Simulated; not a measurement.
# C3H7ClMg: a spread of methods and bases, part 2 of 2

Gaussian basis; the settings change from run to run. Earlier steps stand in the parts before.

### 8 wB97X/def2-mTZVP

Set apart from the defaults: a grid of angular degree 47.

in.yaml reads:

```yaml
crystal:
  periodic: [false, false, false]
  atoms:
    - {symbol: C, position_ang: [-1.145971, -0.589078, 0.586797]}
    - {symbol: C, position_ang: [0.085278, 0.273156, 0.316225]}
    - {symbol: C, position_ang: [1.292469, -0.601119, -0.017038]}
    - {symbol: Mg, position_ang: [-0.265320, 1.757401, -1.129663]}
    - {symbol: Cl, position_ang: [-0.632135, 3.303780, -2.645625]}
    - {symbol: H, position_ang: [-2.009859, -0.002692, 0.914183]}
    - {symbol: H, position_ang: [-1.455562, -1.153553, -0.299489]}
    - {symbol: H, position_ang: [-0.946687, -1.332208, 1.372659]}
    - {symbol: H, position_ang: [0.316544, 0.823109, 1.239003]}
    - {symbol: H, position_ang: [2.214716, -0.023538, -0.131930]}
    - {symbol: H, position_ang: [1.147451, -1.166409, -0.944074]}
    - {symbol: H, position_ang: [1.475976, -1.344149, 0.772752]}
basis:
  gaussian: {orbitals: def2-mTZVP, final_grid: {core_spheres: 20, valence_spheres: 16, degree: 47}}
hamiltonian: {xc: {name: wB97X}}
output: {forces: true}
```

Started as:

```sh
dft run in.yaml --threads 4 --pin off --events-out ev --progress --plain --max-ram 10444MiB
```

The program printed:

```text
Functional definition: wB97X
  name "wB97X"
  cite "Chai & Head-Gordon, J. Chem. Phys. 128, 084106 (2008) doi:10.1063/1.2834918"
  cite "Becke, J. Chem. Phys. 107, 8554 (1997) doi:10.1063/1.475007"
  parameter omega = 0.3/bohr
  parameter cx = 0.157706
  parameter cx1 = 0.726479
  parameter cx2 = 1.04760
  parameter cx3 = -5.70635
  parameter cx4 = 13.2794
  parameter css1 = -4.33879
  parameter css2 = 18.2308
  parameter css3 = -31.7430
  parameter css4 = 17.2901
  parameter cos1 = 2.37031
  parameter cos2 = -11.3995
  parameter cos3 = 6.58405
  parameter cos4 = -3.78132
  # The coefficients of nought are those of the uniform gas.
  exchange = spin_sum(e_x_unif_sr(omega)*poly(b97_u_x, 1 - cx, cx1, cx2, cx3, cx4)) + cx*exact_x_sr(omega)
      + exact_x_lr(omega)
  correlation = spin_sum(e_c_pw_same_spin*poly(b97_u_same, 1, css1, css2, css3, css4))
      + integral(e_c_pw_opposite_spin*poly(b97_u_opposite, 1, cos1, cos2, cos3, cos4))
1115 factors; integrals over basis functions are off by at most 9.9e-4 eV
340 factors; integrals over basis functions are off by at most 1.2e-5 eV
mean field evaluation 1: about -21187.9670 eV, gradient 4.9e1 eV
mean field evaluation 2: about -21190.0981 eV, gradient 4.0e1 eV
mean field evaluation 4: about -21193.8680 eV, gradient 1.7e0 eV
mean field evaluation 8: about -21193.9772 eV, gradient 1.7e-1 eV
mean field evaluation 16: about -21193.9773 eV, gradient 4.7e-5 eV
mean field -21193.97731236 eV, -778.8643004355 hartree, gradient 1.5e-5 eV, S^2 0.000000; 0 other end points of the search recorded, 0 dependent functions left out
the calculation of the forces begins
reference -21193.97727244 eV, -778.8642989686 hartree; 27, 27 occupied and 87, 87 virtual orbitals, 1115 factors
Total energy: -21193.97727244 eV, -778.8642989686 hartree
Atom 0 at    -1.145971    -0.589078     0.586797 Å, force    -0.053634    -0.109353     0.066336 eV/Å
Atom 1 at     0.085278     0.273156     0.316225 Å, force    -0.012875     0.242450    -0.059307 eV/Å
Atom 2 at     1.292469    -0.601119    -0.017038 Å, force     0.076676    -0.109570     0.034164 eV/Å
Atom 3 at    -0.265320     1.757401    -1.129663 Å, force     0.037705    -0.178419     0.155041 eV/Å
Atom 4 at    -0.632135     3.303780    -2.645625 Å, force    -0.037464     0.161525    -0.154381 eV/Å
Atom 5 at    -2.009859    -0.002692     0.914183 Å, force     0.013436    -0.016228    -0.002823 eV/Å
Atom 6 at    -1.455562    -1.153553    -0.299489 Å, force     0.006292     0.012135     0.017367 eV/Å
Atom 7 at    -0.946687    -1.332208     1.372659 Å, force    -0.017796     0.038641    -0.037026 eV/Å
Atom 8 at     0.316544     0.823109     1.239003 Å, force    -0.000593    -0.075600    -0.000119 eV/Å
Atom 9 at     2.214716    -0.023538    -0.131930 Å, force    -0.013456    -0.016201     0.003789 eV/Å
Atom 10 at     1.147451    -1.166409    -0.944074 Å, force     0.002727     0.012115     0.018283 eV/Å
Atom 11 at     1.475976    -1.344149     0.772752 Å, force    -0.001017     0.038507    -0.041323 eV/Å
Dipole moment:     0.104079    -0.378153     0.429850 e Å
```

Wall time 3.2 s (4 threads of Arm Neoverse V2, shared host); peak memory 0.3 GiB.

Largest force 0.250 eV/Å, dipole 2.79 D.

### 9 r2SCAN0/def2-TZVPP

Options: D4 dispersion, the search for lower states set to light.

in.yaml, as its differences from that of step 8:

```diff
@@ -16,4 +16,4 @@
 basis:
-  gaussian: {orbitals: def2-mTZVP, final_grid: {core_spheres: 20, valence_spheres: 16, degree: 47}}
-hamiltonian: {xc: {name: wB97X}}
-output: {forces: true}
+  gaussian: {orbitals: def2-TZVPP}
+hamiltonian: {xc: {name: r2SCAN0}, dispersion: d4}
+scf: {lower_state_search: light}
```

The command is unchanged.

The program printed:

```text
Functional definition: r2SCAN0
  name "r2SCAN0"
  cite "Bursch, Neugebauer, Ehlert & Grimme, J. Chem. Phys. 156, 134105 (2022) doi:10.1063/5.0086040"
  cite "Furness, Kaplan, Ning, Perdew & Sun, J. Phys. Chem. Lett. 11, 8208 (2020) doi:10.1021/acs.jpclett.0c02405"
  cite "Furness, Kaplan, Ning, Perdew & Sun, J. Phys. Chem. Lett. 11, 9248 (2020) doi:10.1021/acs.jpclett.0c03077"
  parent r2scan
  parameter a = 0.25
  parameter k0 = 0.174
  parameter k1 = 0.065
  parameter a1 = 4.9479
  exchange = (1 - a)*r2scan_x(k0 = k0, k1 = k1, a1 = a1) + a*exact_x
  correlation = r2scan_c
1566 factors; their error is unknown
mean field evaluation 1: about -21180.7018 eV, gradient 6.7e1 eV
mean field evaluation 2: about -21169.4521 eV, gradient 9.0e1 eV
mean field evaluation 4: about -21191.6322 eV, gradient 4.9e0 eV
mean field evaluation 8: about -21191.6820 eV, gradient 5.0e-2 eV
mean field evaluation 16: about -21191.7205 eV, gradient 3.0e-5 eV
mean field -21191.72045772 eV, -778.7813625570 hartree, gradient 3.0e-5 eV, S^2 0.000000; 0 other end points of the search recorded, 0 dependent functions left out
reference -21191.72046999 eV, -778.7813630080 hartree; 27, 27 occupied and 238, 238 virtual orbitals, 1566 factors
Total energy: -21191.78613035 eV, -778.7837759818 hartree
```

Run time: 5.5 s. Hardware: 4 threads of Arm Neoverse V2, shared host; peak memory 0.59 GiB.

### 10 PBE-QIDH/def2-TZVPP

Options: charge -1, multiplicity 2, atoms shaken by 0.08 Å, a point charge of -1.00 e beside it.

in.yaml reads:

```yaml
crystal:
  periodic: [false, false, false]
  atoms:
    - {symbol: C, position_ang: [-1.166149, -0.667115, 0.596381]}
    - {symbol: C, position_ang: [0.078107, 0.302777, 0.426974]}
    - {symbol: C, position_ang: [1.209837, -0.836681, -0.093031]}
    - {symbol: Mg, position_ang: [-0.261842, 1.745402, -1.156458]}
    - {symbol: Cl, position_ang: [-0.712684, 3.228550, -2.568624]}
    - {symbol: H, position_ang: [-1.911398, 0.082643, 0.922462]}
    - {symbol: H, position_ang: [-1.408426, -1.262008, -0.205157]}
    - {symbol: H, position_ang: [-0.953550, -1.448996, 1.269113]}
    - {symbol: H, position_ang: [0.402237, 0.760490, 1.218202]}
    - {symbol: H, position_ang: [2.415685, -0.002818, -0.202648]}
    - {symbol: H, position_ang: [1.202896, -1.112042, -0.864145]}
    - {symbol: H, position_ang: [1.480532, -1.341049, 0.810910]}
basis:
  gaussian: {orbitals: def2-TZVPP, point_charges: [{charge: -1.00, position_ang: [6.732, -0.735, 0.455]}]}
total_charge: -1
magnetization: {spin_polarized: true, initial_magnetization: 1}
hamiltonian: {xc: {name: PBE-QIDH}}
output: {forces: true}
```

The command is unchanged.

The program printed:

```text
Functional definition: PBE-QIDH
  name "PBE-QIDH"
  cite "Brémond, Sancho-García, Pérez-Jiménez & Adamo, J. Chem. Phys. 141, 031101 (2014) doi:10.1063/1.4890314"
  cite "Perdew, Burke & Ernzerhof, Phys. Rev. Lett. 77, 3865 (1996) doi:10.1103/PhysRevLett.77.3865"
  parameter a = 3^(-1/3)
  parameter c = 1/3
  exchange = (1 - a)*pbe_x + a*exact_x
  correlation = (1 - c)*pbe_c + c*(mp2_os + mp2_ss)
1612 factors; integrals over basis functions are off by at most 8.7e-4 eV
mean field evaluation 1: about -21161.2164 eV, gradient 2.3e1 eV
mean field evaluation 2: about -21161.2174 eV, gradient 2.3e1 eV
mean field evaluation 4: about -21164.3641 eV, gradient 2.5e0 eV
mean field evaluation 8: about -21164.4400 eV, gradient 1.8e-1 eV
mean field evaluation 16: about -21164.4445 eV, gradient 7.1e-3 eV
mean field evaluation 32: about -21164.4445 eV, gradient 1.6e-5 eV
mean field -21164.44453799 eV, -777.7789909953 hartree, gradient 5.4e-6 eV, S^2 0.754207; 4 other end points of the search recorded, 0 dependent functions left out
9 core orbitals not correlated: weight in the atoms' cores, before any rotation towards them, 1.000 or more for the frozen orbitals, at most 0.000 for the correlated occupied ones
reference -21164.44455748 eV, -777.7789917116 hartree; 19, 18 occupied and 237, 238 virtual orbitals, 1612 factors
second order -28.72961207 eV of doubles, -0.00000000 eV of singles
the calculation of the forces begins
Total energy: -21174.02109484 eV, -778.1309229682 hartree
Atom 0 at    -1.166149    -0.667115     0.596381 Å, force     1.400758     4.122515     1.967918 eV/Å
Atom 1 at     0.078107     0.302777     0.426974 Å, force    -1.150495    -6.333549    -7.515142 eV/Å
Atom 2 at     1.209837    -0.836681    -0.093031 Å, force     3.535021    14.274259    21.071757 eV/Å
Atom 3 at    -0.261842     1.745402    -1.156458 Å, force     0.243572    -1.935122     1.481521 eV/Å
Atom 4 at    -0.712684     3.228550    -2.568624 Å, force    -0.423986     1.835191    -1.586438 eV/Å
Atom 5 at    -1.911398     0.082643     0.922462 Å, force    -0.652268    -1.352693    -0.038140 eV/Å
Atom 6 at    -1.408426    -1.262008    -0.205157 Å, force    -0.843955    -0.285970    -2.745031 eV/Å
Atom 7 at    -0.953550    -1.448996     1.269113 Å, force     0.150137    -0.621606     1.961078 eV/Å
Atom 8 at     0.402237     0.760490     1.218202 Å, force     1.706668     2.091376     5.019088 eV/Å
Atom 9 at     2.415685    -0.002818    -0.202648 Å, force    -3.305044    -2.526352     0.274434 eV/Å
Atom 10 at     1.202896    -1.112042    -0.864145 Å, force    -0.960951    -7.972583   -19.620878 eV/Å
Atom 11 at     1.480532    -1.341049     0.810910 Å, force     0.086646    -1.244899    -0.313626 eV/Å
Dipole moment:     0.494917    -0.555904     0.481446 e Å
```

Wall time 44 s (4 threads of Arm Neoverse V2, shared host); peak memory 1.4 GiB.

Largest force 25.696 eV/Å, ⟨S²⟩ 0.754.

### 11 All runs side by side

```csv
level,charge,multiplicity,geometry,functions,energy (eV),time
SPW92/def2-TZVPD,0,1,shaken,255,-21096.375,1.5 s
rPW86-PBE/6-31G*,0,1,relaxed,97,-21212.115,29 s
LC-wPBE/aug-pcseg-2,1,2,relaxed,377,-21180.271,42 s
RPBE/6-31++G**,0,3,shaken,145,-21189.539,9.5 s
BHLYP/def2-SVP,0,1,relaxed,113,-21183.983,1.7 s
SPW92/STO-3G,0,1,relaxed,40,-20852.970,1.1 s
wB97X/def2-mTZVP,0,1,relaxed,114,-21193.977,3.2 s
r2SCAN0/def2-TZVPP,0,1,relaxed,265,-21191.786,5.5 s
PBE-QIDH/def2-TZVPP,-1,2,"shaken, point charge",265,-21174.021,44 s
```

### 12 Results

The summary covers parts 1 to 2.

| quantity | value |
| --- | --- |
| runs | 9 |
| quickest | SPW92/STO-3G, 1.1 s |
| slowest | PBE-QIDH/def2-TZVPP, 44 s |
| spread of total energies, same state and geometry | 359.1 eV |
| dipole, same state and geometry | 2.07 to 2.79 D |

**Reading.** Run time spans a factor of 38, from SPW92/STO-3G to PBE-QIDH/def2-TZVPP. The jobs differ in tasks and options as well as level. Total energies at one charge and spin differ by 359 eV between levels, so only differences within one level mean anything. At the PBE0-D4/def2-TZVP geometry and in the same state, runs without warnings or point charges leave forces up to 2.30 eV/Å (SPW92/STO-3G), against 12.4 eV/Å where the atoms were moved. At that geometry and state the dipole changes by 35 % between the lowest and highest value.
